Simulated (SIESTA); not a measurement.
**NbAu2 in SIESTA: convergence with EnergyShift**

Input of the first run (EnergyShift 0.05); the others differ in this setting and in those tied to it:

The input NbAu2.fdf:

```
SystemName                      NbAu2
SystemLabel                     NbAu2
NumberOfSpecies                 2
NumberOfAtoms                   3
%block ChemicalSpeciesLabel
  1  79 Au
  2  41 Nb
%endblock ChemicalSpeciesLabel

LatticeConstant                 1.0 Ang
%block LatticeVectors
     4.6100000000     0.0000000000     0.0000000000
    -2.3050000000     3.9923771114     0.0000000000
     0.0000000000     0.0000000000     2.7200000000
%endblock LatticeVectors
AtomicCoordinatesFormat         Fractional
%block AtomicCoordinatesAndAtomicSpecies
     0.6731820000     0.3486060000     0.5069180000  1  Au
     0.3337820000     0.6679340000     0.5063070000  1  Au
     0.0064900000     0.0028640000     0.0128320000  2  Nb
%endblock AtomicCoordinatesAndAtomicSpecies

%block kgrid.MonkhorstPack
    5   0   0  0.0
    0   5   0  0.0
    0   0   8  0.0
%endblock kgrid.MonkhorstPack
XC.Functional                   GGA
XC.Authors                      PBE
PAO.BasisSize                   DZP
PAO.EnergyShift                 0.05 Ry
Mesh.Cutoff                     800 Ry
OccupationFunction              FD
ElectronicTemperature           0.05 eV
MaxSCFIterations                120
SCF.MustConverge                false
SCF.Mixer.Method                Pulay
SCF.Mixer.Weight                0.25
SCF.Mixer.History               8
SCF.DM.Tolerance                5.0e-05
SCF.H.Tolerance                 1.0e-03 eV
WriteForces                     true
Charge.Mulliken                 end
%block PAO.Basis
  Au 5
  n=5 0 2
    2.126 0.000
  n=6 0 2
    4.927 0.000
  n=5 1 2
    2.462 0.000
  n=6 1 1
    4.927
  n=5 2 2
    3.662 0.000
  Nb 5
  n=4 0 2
    2.620 0.000
  n=5 0 2
    6.304 0.000
  n=4 1 2
    2.949 0.000
  n=5 1 1
    6.304
  n=4 2 2
    4.603 0.000
%endblock PAO.Basis
```

Potentials or basis: PseudoDojo 0.4 standard (PBE files), DZP (energy shift 0.05 Ry; two zetas on semicore shells).

Launch:

```bash
$ siesta NbAu2.fdf > NbAu2.out 2>&1
```

The cell isn't the ideal one: atoms moved at random, drawn with an rms of 0.05 Å.

Hardware: 1 thread of Intel(R) Xeon(R) Processor @ 2.70GHz (shared host).

```
EnergyShift  energy less the tightest run, at zero smearing (meV/atom)  pressure (GPa)  largest force (eV/Å)  SCF cycles  CPU time (s)  peak memory (GiB)
       0.05                                                    3924.06          -14.21                 0.848          15            53               0.27
       0.03                                                    2053.06            2.21                 0.836          12            53               0.28
       0.02                                                    1265.42            6.70                 0.866          12            62               0.31
       0.01                                                     581.06           10.27                 0.818          12           110               0.34
      0.005                                                     249.94            9.92                 0.840          12           130               0.38
      0.003                                                     116.43           11.20                 0.848          13           180               0.42
      0.002                                                      55.95           12.00                 0.848          12           220               0.45
      0.001                                                       0.00           12.38                 0.838          12           200               0.48
```

Not settled before the last step: the energy (to 1 meV/atom), the pressure (to 0.1 GPa), the largest force (to 0.005 eV/Å). The tightest run that finished is the yardstick and may itself not be fully converged.

Caveat, for the tightest run too: short orbitals over semicore shells can move pressures by several GPa; the basis of atomic orbitals isn't converged, which shifts pressures, moduli and gaps. Spin-orbit coupling is left out, which matters for the levels of Au.
